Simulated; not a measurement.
# Ti4N3O: properties of a relaxed candidate, part 2 of 3

This session takes a relaxed cell of Ti4N3O and sets out to fit an equation of state.

DFT PBE, scalar-relativistic, plane waves, PAW. Earlier steps stand in the parts before.

### 5 The cell scaled to 0.94 of its volume

input.yaml

```yaml
crystal:
  lattice:
    - [2.9502450301, 0.0, 0.0]
    - [0.0, 2.9502450301, 0.0]
    - [0.0, 0.0, 8.3427926917]
  atoms:
    - { symbol: Ti, position: [0.0, 0.0, 0.0] }
    - { symbol: Ti, position: [0.5, 0.5, 0.2587444028] }
    - { symbol: Ti, position: [0.0, 0.0, 0.5] }
    - { symbol: Ti, position: [0.5, 0.5, 0.7412555972] }
    - { symbol: "N", position: [0.0, 0.0, 0.2484489196] }
    - { symbol: "N", position: [0.5, 0.5, 0.5] }
    - { symbol: "N", position: [0.0, 0.0, 0.7515510804] }
    - { symbol: O, position: [0.5, 0.5, 0.0] }
basis:
  ecutwfc: 420
kpoints:
  mp_grid: { grid: [12, 12, 6] }
hamiltonian:
  xc: pbe
scf:
  occupations: { method: gaussian, width: 0.1 }
output:
  forces: true
  stress: true
  eigenvalues: true
relax:
  adjacent_minimum: "off"
  f_tol: 0.01
  max_steps: 30
  cell: { stress_tol: 0.1, fix: [volume] }
```

Started as:

```sh
dft run input.yaml --threads 1 --pin off --max-ram 2560MiB --backend cpu --events-out ev --progress --plain --runs-dir out
```

Standard output, shortened:

```text
[...]
relax step   4: F+E_penalty+E_count = -11730.44374962 eV  Δ(F+E_penalty+E_count) = -1.602e-6 eV  max|allowed force component| = 7.422e-4 eV/Å  Δτ_max = 0.0000 Å  P = +18.163 GPa  Ω = 72.615 Å³  fix = [volume]  reactions: volume +18.163 GPa  stress off target by 1.00e-2 GPa on what of the [...]
SCF converged after 7 iterations
Free energy (F): -11730.443750 eV
[...]
E sigma→0 (E₀):  -11730.433893 eV
[...]
    - { symbol: Ti, position: [-1.2750066127571174e-37, 5.976593497298988e-38, 0.5] }
    - { symbol: Ti, position: [0.5000000000000001, 0.5000000000000001, 0.7423204819306803] }
    - { symbol: N, position: [-2.5500132255142348e-37, -3.984395664865992e-39, 0.2485536601060824] }
    - { symbol: N, position: [0.5000000000000001, 0.5000000000000001, 0.5] }
    - { symbol: N, position: [-2.8687648787035138e-37, 2.789076965406194e-38, 0.7514463398939176] }
    - { symbol: O, position: [0.5000000000000001, 0.5000000000000001, 0.0] }
```

Wall time 99 s (1 thread of Intel Xeon at 2.70GHz, shared host); peak memory 0.57 GiB.

### 6 Point at V/V0 = 1.06

input.yaml

```yaml
crystal:
  lattice:
    - [3.0695049544, 0.0, 0.0]
    - [0.0, 3.0695049544, 0.0]
    - [0.0, 0.0, 8.6909842155]
  atoms:
    - { symbol: Ti, position: [0.0, 0.0, 0.0] }
    - { symbol: Ti, position: [0.5, 0.5, 0.2613337018] }
    - { symbol: Ti, position: [0.0, 0.0, 0.5] }
    - { symbol: Ti, position: [0.5, 0.5, 0.7386662982] }
    - { symbol: "N", position: [0.0, 0.0, 0.2482309556] }
    - { symbol: "N", position: [0.5, 0.5, 0.5] }
    - { symbol: "N", position: [0.0, 0.0, 0.7517690444] }
    - { symbol: O, position: [0.5, 0.5, 0.0] }
basis:
  ecutwfc: 420
kpoints:
  mp_grid: { grid: [12, 12, 6] }
hamiltonian:
  xc: pbe
scf:
  occupations: { method: gaussian, width: 0.1 }
output:
  forces: true
  stress: true
  eigenvalues: true
relax:
  adjacent_minimum: "off"
  f_tol: 0.01
  max_steps: 30
  cell: { stress_tol: 0.1, fix: [volume] }
```

Started as:

```sh
dft run input.yaml --threads 1 --pin off --max-ram 2560MiB --backend cpu --events-out ev --progress --plain --runs-dir out
```

Standard output:

```text
Warning: RAYON_NUM_THREADS=1 ignored (pool sized by the plan → 1); use --threads N
[... 10 set-up lines as earlier in the session ...]
Crystal: 8 atoms, lattice volume = 81.885 Å³
Basis set: ecut = 420 eV, 1629 PW (Γ), exchange–correlation on 48×48×120 points (8 copies of the dense FFT grid, shifted against one another)
Bands: 43, of which v1, the nominal top of the filled ones, is band 35 counted from 1 (34 counted from 0)
[... 1 set-up line as earlier in the session ...]
Space group: P4/mmm (ITA 123), of the structure as read, at distance tolerance 4.3e-5 Å
k-points: 112 of 864
[... 10 set-up lines as earlier in the session ...]
SCF iter   1: F=—  HF=-11730.493132 eV  |F-HF|=—  |Δ(HF+E_count)|=         —  Δρ=3.77e-3  dr2=2.44e-2  ethr=1.77e-3  ⟨swp⟩=4.3  Hψ=17704  notcnv=0
preconditioner: auto → Kerker (q_TF=auto, 2.652 Å⁻¹)  [metal: Δε(μ)=0.013 eV  Ē_g=8.483 eV  σ=0.100 eV  W_gap=0.07  n_scr=26 (ndim 8)  ℏωp=25.0 eV  f_vac=0.000  D(μ)=4.44/eV (n_scr^D=48)]
SCF iter   2: F=—  HF=-11730.491523 eV  |F-HF|=—  |Δ(HF+E_count)|=   1.61e-3  Δρ=1.79e-3  dr2=6.49e-3  ethr=3.54e-5  ⟨swp⟩=1.0  Hψ=5715  notcnv=0
SCF iter   3: F=—  HF=-11730.491436 eV  |F-HF|=—  |Δ(HF+E_count)|=   8.69e-5  Δρ=3.05e-4  dr2=1.94e-4  ethr=9.40e-6  ⟨swp⟩=1.2  Hψ=4616  notcnv=0
SCF iter   4: F=—  HF=-11730.491430 eV  |F-HF|=—  |Δ(HF+E_count)|=   6.01e-6  Δρ=1.02e-4  dr2=9.04e-6  ethr=2.81e-7  ⟨swp⟩=1.6  Hψ=4797  notcnv=0
SCF iter   5: F=—  HF=-11730.491238 eV  |F-HF|=—  |Δ(HF+E_count)|=   1.92e-4  Δρ=3.61e-5  dr2=8.34e-7  ethr=1.31e-8  ⟨swp⟩=2.4  Hψ=8132  notcnv=0
SCF iter   6: F=-11730.491238 eV  HF=-11730.491238 eV  |F-HF|=3.96e-8  |Δ(HF+E_count)|=   2.45e-8  Δρ=9.63e-6  dr2=8.64e-8  ethr=1.45e-10  ⟨swp⟩=9.1  Hψ=19462  notcnv=0
SCF 1 converged in 6 iterations: F = -11730.491238 eV  dr2 = 8.64e-8
relax step   1: F+E_penalty+E_count = -11730.49123842 eV  Δ(F+E_penalty+E_count) = +0.000e0 eV  max|allowed force component| = 1.128e-1 eV/Å  Δτ_max = 0.0000 Å  P = -13.286 GPa  Ω = 81.885 Å³  fix = [volume]  reactions: volume -13.286 GPa  (6 SCF iters, dr2 threshold 1.00e-7 eV, accepted)
[... 2 set-up lines as earlier in the session ...]
iter 1 solved again at ethr=1.83e-5 eV; its pass at ethr=3.10e-3 eV (dr2=1.26e-2 eV) is discarded
SCF iter   1: F=—  HF=-11730.492790 eV  |F-HF|=—  |Δ(HF+E_count)|=         —  Δρ=1.73e-3  dr2=1.25e-2  ethr=1.83e-5  ⟨swp⟩=1.0  Hψ=18341  notcnv=0
preconditioner: auto → Kerker (q_TF=auto, 2.652 Å⁻¹)  [metal: Δε(μ)=0.005 eV  Ē_g=8.489 eV  σ=0.100 eV  W_gap=0.03  n_scr=26 (ndim 8)  ℏωp=25.0 eV  f_vac=0.000  D(μ)=4.39/eV (n_scr^D=48)]
SCF iter   2: F=—  HF=-11730.492429 eV  |F-HF|=—  |Δ(HF+E_count)|=   3.60e-4  Δρ=8.43e-4  dr2=4.11e-3  ethr=1.81e-5  ⟨swp⟩=1.0  Hψ=4816  notcnv=0
SCF iter   3: F=—  HF=-11730.492241 eV  |F-HF|=—  |Δ(HF+E_count)|=   1.89e-4  Δρ=1.53e-4  dr2=1.23e-4  ethr=5.95e-6  ⟨swp⟩=1.1  Hψ=4836  notcnv=0
SCF iter   4: F=—  HF=-11730.492058 eV  |F-HF|=—  |Δ(HF+E_count)|=   1.82e-4  Δρ=6.15e-5  dr2=7.25e-6  ethr=1.78e-7  ⟨swp⟩=2.0  Hψ=6325  notcnv=0
SCF iter   5: F=—  HF=-11730.492057 eV  |F-HF|=—  |Δ(HF+E_count)|=   1.46e-6  Δρ=2.57e-5  dr2=1.36e-6  ethr=1.05e-8  ⟨swp⟩=2.0  Hψ=6362  notcnv=0
SCF iter   6: F=-11730.492057 eV  HF=-11730.492057 eV  |F-HF|=6.74e-8  |Δ(HF+E_count)|=   1.54e-7  Δρ=9.15e-6  dr2=9.04e-8  ethr=1.15e-9  ⟨swp⟩=6.5  Hψ=18332  notcnv=0
SCF 2 converged in 6 iterations: F = -11730.492057 eV  dr2 = 9.04e-8
relax step   2: F+E_penalty+E_count = -11730.49205670 eV  Δ(F+E_penalty+E_count) = -8.183e-4 eV  max|allowed force component| = 7.511e-2 eV/Å  Δτ_max = 0.0044 Å  P = -13.218 GPa  Ω = 81.885 Å³  fix = [volume]  reactions: volume -13.218 GPa  (6 SCF iters, dr2 threshold 7.95e-7 eV, accepted)
iter 1 solved again at ethr=9.69e-5 eV; its pass at ethr=3.10e-3 eV (dr2=6.69e-2 eV) is discarded
SCF iter   1: F=—  HF=-11730.495801 eV  |F-HF|=—  |Δ(HF+E_count)|=         —  Δρ=3.99e-3  dr2=6.65e-2  ethr=9.69e-5  ⟨swp⟩=1.0  Hψ=18362  notcnv=0
preconditioner: auto → Kerker (q_TF=auto, 2.652 Å⁻¹)  [metal: Δε(μ)=0.003 eV  Ē_g=8.482 eV  σ=0.100 eV  W_gap=0.02  n_scr=26 (ndim 8)  ℏωp=25.0 eV  f_vac=0.000  D(μ)=4.31/eV (n_scr^D=48)]
SCF iter   2: F=—  HF=-11730.493857 eV  |F-HF|=—  |Δ(HF+E_count)|=   1.94e-3  Δρ=1.93e-3  dr2=2.18e-2  ethr=9.64e-5  ⟨swp⟩=1.0  Hψ=4816  notcnv=0
SCF iter   3: F=—  HF=-11730.492879 eV  |F-HF|=—  |Δ(HF+E_count)|=   9.78e-4  Δρ=3.58e-4  dr2=6.71e-4  ethr=3.15e-5  ⟨swp⟩=1.1  Hψ=4835  notcnv=0
SCF iter   4: F=—  HF=-11730.492809 eV  |F-HF|=—  |Δ(HF+E_count)|=   6.94e-5  Δρ=1.44e-4  dr2=4.12e-5  ethr=9.72e-7  ⟨swp⟩=1.9  Hψ=5240  notcnv=0
SCF iter   5: F=—  HF=-11730.492697 eV  |F-HF|=—  |Δ(HF+E_count)|=   1.12e-4  Δρ=5.67e-5  dr2=7.77e-6  ethr=5.96e-8  ⟨swp⟩=2.4  Hψ=8292  notcnv=0
SCF iter   6: F=-11730.492696 eV  HF=-11730.492697 eV  |F-HF|=2.20e-7  |Δ(HF+E_count)|=   7.19e-7  Δρ=1.90e-5  dr2=3.24e-7  ethr=5.11e-10  ⟨swp⟩=5.4  Hψ=19877  notcnv=0
the search or the solves at the SCF's close seem to have found levels that the self-consistency loop had missed (the run counts 2). By its estimate they hold under 1e-12 electrons; where the run keeps them, the occupations were computed again with them
SCF 3 converged in 6 iterations: F = -11730.492696 eV  dr2 = 3.24e-7
relax step   3: F+E_penalty+E_count = -11730.49269638 eV  Δ(F+E_penalty+E_count) = -6.397e-4 eV  max|allowed force component| = 3.990e-3 eV/Å  Δτ_max = 0.0090 Å  P = -13.070 GPa  Ω = 81.885 Å³  energy of the carried Pulay correction = +6.694e-15 eV  fix = [volume]  reactions: volume -13.070 GPa  (6 SCF iters, dr2 threshold 3.53e-7 eV, accepted)
[... 1 set-up line as earlier in the session ...]
iter 1 solved again at ethr=7.12e-9 eV; its pass at ethr=3.10e-3 eV (dr2=4.91e-6 eV) is discarded
SCF iter   1: F=—  HF=-11730.492799 eV  |F-HF|=—  |Δ(HF+E_count)|=         —  Δρ=2.51e-5  dr2=4.00e-7  ethr=7.12e-9  ⟨swp⟩=4.6  Hψ=32488  notcnv=0
preconditioner: auto → Kerker (q_TF=auto, 2.652 Å⁻¹)  [metal: Δε(μ)=0.002 eV  Ē_g=8.487 eV  σ=0.100 eV  W_gap=0.01  n_scr=26 (ndim 8)  ℏωp=25.0 eV  f_vac=0.000  D(μ)=4.37/eV (n_scr^D=48)]
SCF iter   2: F=—  HF=-11730.492706 eV  |F-HF|=—  |Δ(HF+E_count)|=   9.28e-5  Δρ=1.21e-5  dr2=1.48e-7  ethr=5.80e-10  ⟨swp⟩=2.5  Hψ=8987  notcnv=0
SCF iter   3: F=—  HF=-11730.492706 eV  |F-HF|=—  |Δ(HF+E_count)|=   7.83e-9  Δρ=7.14e-6  dr2=6.43e-8  ethr=2.15e-10  ⟨swp⟩=1.0  Hψ=4816  notcnv=0
SCF iter   4: F=—  HF=-11730.492706 eV  |F-HF|=—  |Δ(HF+E_count)|=   3.37e-9  Δρ=1.85e-6  dr2=1.01e-8  ethr=9.31e-11  ⟨swp⟩=1.8  Hψ=5238  notcnv=0
SCF iter   5: F=—  HF=-11730.492706 eV  |F-HF|=—  |Δ(HF+E_count)|=   1.78e-9  Δρ=1.25e-6  dr2=1.75e-9  ethr=1.47e-11  ⟨swp⟩=2.0  Hψ=6388  notcnv=0
SCF iter   6: F=-11730.492706 eV  HF=-11730.492706 eV  |F-HF|=1.49e-10  |Δ(HF+E_count)|=  2.04e-10  Δρ=4.29e-7  dr2=2.26e-10  ethr=1.00e-12  ⟨swp⟩=3.5  Hψ=16095  notcnv=0
SCF 4 converged in 6 iterations: F = -11730.492706 eV  dr2 = 2.26e-10
relax step   4: F+E_penalty+E_count = -11730.49270623 eV  Δ(F+E_penalty+E_count) = -9.846e-6 eV  max|allowed force component| = 4.145e-3 eV/Å  Δτ_max = 0.0000 Å  P = -13.070 GPa  Ω = 81.885 Å³  fix = [volume]  reactions: volume -13.070 GPa  stress off target by 2.27e-2 GPa on what of the cell is left free  SCF on the basis re-selected at this cell (its energy is not comparable with the rows above)  (6 SCF iters)
basis re-selected at this cell: Δ(F+E_penalty+E_count) = -9.846e-6 eV, ΔP = -0.000 GPa vs the last step (what re-selecting the basis moved, of the pressure what is left beyond the Pulay correction that the steps carried, after the strain that the cell walked since its last selection, with what the two solves' SCF thresholds leave and, on support functions, any second-order correction that the steps lacked; it is no measure of the basis error at this ecutwfc). This SCF's stress stands 2.27e-2 GPa from its target on what of the cell is left free (relax.cell.stress_tol is 1.00e-1 GPa) and its largest allowed force component is 4.15e-3 eV/Å (relax.f_tol is 1.00e-2 eV/Å): within both
SCF converged after 6 iterations
Free energy (F): -11730.492706 eV
Harris-Foulkes:  -11730.492706 eV  (|F-HF|=1.49e-10)
Internal energy: -11730.470840 eV  (E = F + TS)
E sigma→0 (E₀):  -11730.481773 eV
Entropy (-TS):   -0.021866 eV (-2.733 meV/atom)
Fermi energy:    16.027426 eV
--- Per-component energies (eV) ---
  E_band       = -450.402908
  E_kinetic    = 1657.796073
  E_local      = -3464.007742  (includes V_loc(G=0)·N_el)
  E_nonlocal   = 210.814148
  E_hartree    = 1366.893985
  E_xc         = -648.299431
  E_vxc        = -817.357830  (∫ρ·V_xc dr)
  E_paw        = -4727.012475  (= ΣΔE_a)
  E_vpaw       = -771.438671  (= ΣTr[D̂ρ^β])
  E_aug_tail   = 0.003224  (compensation charges beyond the density's cutoff)
  E_ewald      = -6126.658621
  E_smearing   = -0.021866  (= −TS)
  E_closure    = -0.000000  (closes the sum)
  Σ components = -11730.492706   (vs F -11730.492706, Δ=0.00e0)
--- Forces (eV/Å), atoms counted from 1 ---
  atom   1  Ti     0.00000000     0.00000000     0.00000000
  atom   2  Ti     0.00000000     0.00000000    -0.00357229
  atom   3  Ti     0.00000000     0.00000000     0.00000000
  atom   4  Ti     0.00000000     0.00000000     0.00357229
  atom   5  N      0.00000000     0.00000000     0.00414544
  atom   6  N      0.00000000     0.00000000     0.00000000
  atom   7  N      0.00000000     0.00000000    -0.00414544
  atom   8  O      0.00000000     0.00000000     0.00000000
  max |Σ_I F_I| component: 3.16e-30 eV/Å
--- Stress (GPa, compression-positive) ---
      -13.081721       0.000000       0.000000
        0.000000     -13.081721       0.000000
        0.000000       0.000000     -13.047731
  P = ⅓ Tr σ = -13.0704 GPa (-130.704 kbar)
--- Band table (eV; the first three rows and the last of 112) ---
  k-point 0: bands = ["-42.1443", "-41.8904", "-41.8801", "-41.7148", "-18.4890", "-18.3377", "-18.3377", "-18.2477", "-18.2390", "-18.0655", "-18.0655", "-18.0301", "-18.0301", "-17.8873", "-17.8814", "-17.8814", "-5.1000", "-0.5069", "0.2647", "0.3899", "8.7924", "10.0245", "10.2732", "10.4883", "10.4883", "12.6860", "12.6860", "12.8251", "12.8251", "13.1016", "13.1102", "13.5261", "13.5261", "13.9916", "14.1801", "15.3902", "15.3902", "15.4208", "16.4691", "16.5371", "16.8437", "16.9908", "17.2899"]
  k-point 1: bands = ["-42.1443", "-41.8910", "-41.8795", "-41.7148", "-18.4872", "-18.3376", "-18.3376", "-18.2790", "-18.2067", "-18.0669", "-18.0669", "-18.0285", "-18.0285", "-17.8900", "-17.8816", "-17.8816", "-5.0992", "-0.5004", "0.2139", "0.4312", "8.7742", "10.0430", "10.3986", "10.4892", "10.4892", "12.6803", "12.6803", "12.8303", "12.8612", "12.8612", "13.1317", "13.4573", "13.4573", "13.8021", "14.3791", "15.3798", "15.4975", "15.4975", "16.4837", "16.7445", "16.7806", "17.0505", "17.1711"]
  k-point 2: bands = ["-42.1443", "-41.8921", "-41.8784", "-41.7148", "-18.4834", "-18.3375", "-18.3375", "-18.3052", "-18.1786", "-18.0695", "-18.0695", "-18.0257", "-18.0257", "-17.8958", "-17.8820", "-17.8820", "-5.0975", "-0.4868", "0.1454", "0.4797", "8.7504", "10.0056", "10.4907", "10.4907", "10.8331", "12.1949", "12.6721", "12.6721", "12.9578", "12.9578", "13.2200", "13.2996", "13.2996", "13.5717", "14.6239", "15.2746", "15.7484", "15.7484", "16.5265", "16.6829", "16.8369", "16.8369", "17.1035"]
  k-point 111: bands = ["-42.0938", "-41.8328", "-41.8326", "-41.6788", "-18.5571", "-18.5571", "-18.3692", "-18.3203", "-18.3203", "-18.2262", "-18.2262", "-18.1798", "-18.1729", "-18.0572", "-18.0572", "-17.9413", "-4.7351", "0.6034", "0.8255", "0.8352", "8.9769", "8.9769", "9.7575", "10.3236", "10.3236", "11.1643", "11.1643", "11.2702", "11.2702", "11.4148", "11.6161", "11.7805", "14.0918", "14.0918", "15.3064", "15.3064", "17.5626", "17.5626", "17.5661", "17.7888", "17.8996", "18.1447", "18.1469"]
--- Relaxed structure (3 steps of the walk, 3 accepted, 1 SCFs on fresh bases) ---
  F+E_penalty+E_count = -11730.49270623 eV   max|allowed force component| = 4.145e-3 eV/Å   (the final SCF, on the basis selected at the relaxed cell)
  cell:  # Å, volume = 81.8852 Å³
    - [3.0683895316498955, 2.1271280642686102e-36, 0.0]
    - [2.1271280642686102e-36, 3.0683895316498955, 0.0]
    - [0.0, 0.0, 8.697304067279418]
  atoms:
    - { symbol: Ti, position: [-4.595507229804994e-38, -7.659178716341657e-39, -1.2475021765105452e-20] }
    - { symbol: Ti, position: [0.5, 0.5, 0.262870888061059] }
    - { symbol: Ti, position: [-5.36142510143916e-37, 5.36142510143916e-38, 0.5] }
    - { symbol: Ti, position: [0.5, 0.5, 0.7371291119389409] }
    - { symbol: N, position: [7.659178716341657e-38, 7.659178716341657e-39, 0.24825054128724663] }
    - { symbol: N, position: [0.5, 0.5, 0.5] }
    - { symbol: N, position: [-4.595507229804994e-38, -5.36142510143916e-38, 0.7517494587127534] }
    - { symbol: O, position: [0.5, 0.5, -1.2475021765105452e-20] }
```

Wall time 1.7 min (1 thread of Intel Xeon at 2.70GHz, shared host); peak memory 0.61 GiB.

The steps of the relaxation:

| step | energy from step 1 (eV/cell) | largest force component (eV/Å) | pressure (GPa) | volume (Å³) |
| --- | --- | --- | --- | --- |
| 1 | 0.0000 | 0.1128 | -13.29 | 81.89 |
| 2 | -0.0008 | 0.0751 | -13.22 | 81.89 |
| 3 | -0.0015 | 0.0040 | -13.07 | 81.89 |
| 4 | -0.0015 | 0.0041 | -13.07 | 81.89 |

Step 1 is the start. Step 4 repeats the geometry before it on a plane-wave basis chosen anew for that cell, so its energy need not be comparable with the rows above.

|  | before | after | change |
| --- | --- | --- | --- |
| a (Å) | 3.070 | 3.068 | 0.0 % |
| b (Å) | 3.070 | 3.068 | 0.0 % |
| c (Å) | 8.691 | 8.697 | +0.1 % |
| volume (Å³/atom) | 10.24 | 10.24 | 0.0 % |
| shortest distance (Å) | 2.074 | 2.062 | -0.6 % |
| space group (0.01 Å) | P4/mmm | P4/mmm | same |

Forces and stress were held to the start's 16 operations: a distortion of lower symmetry was not tested.

[end of part 2 of 3]
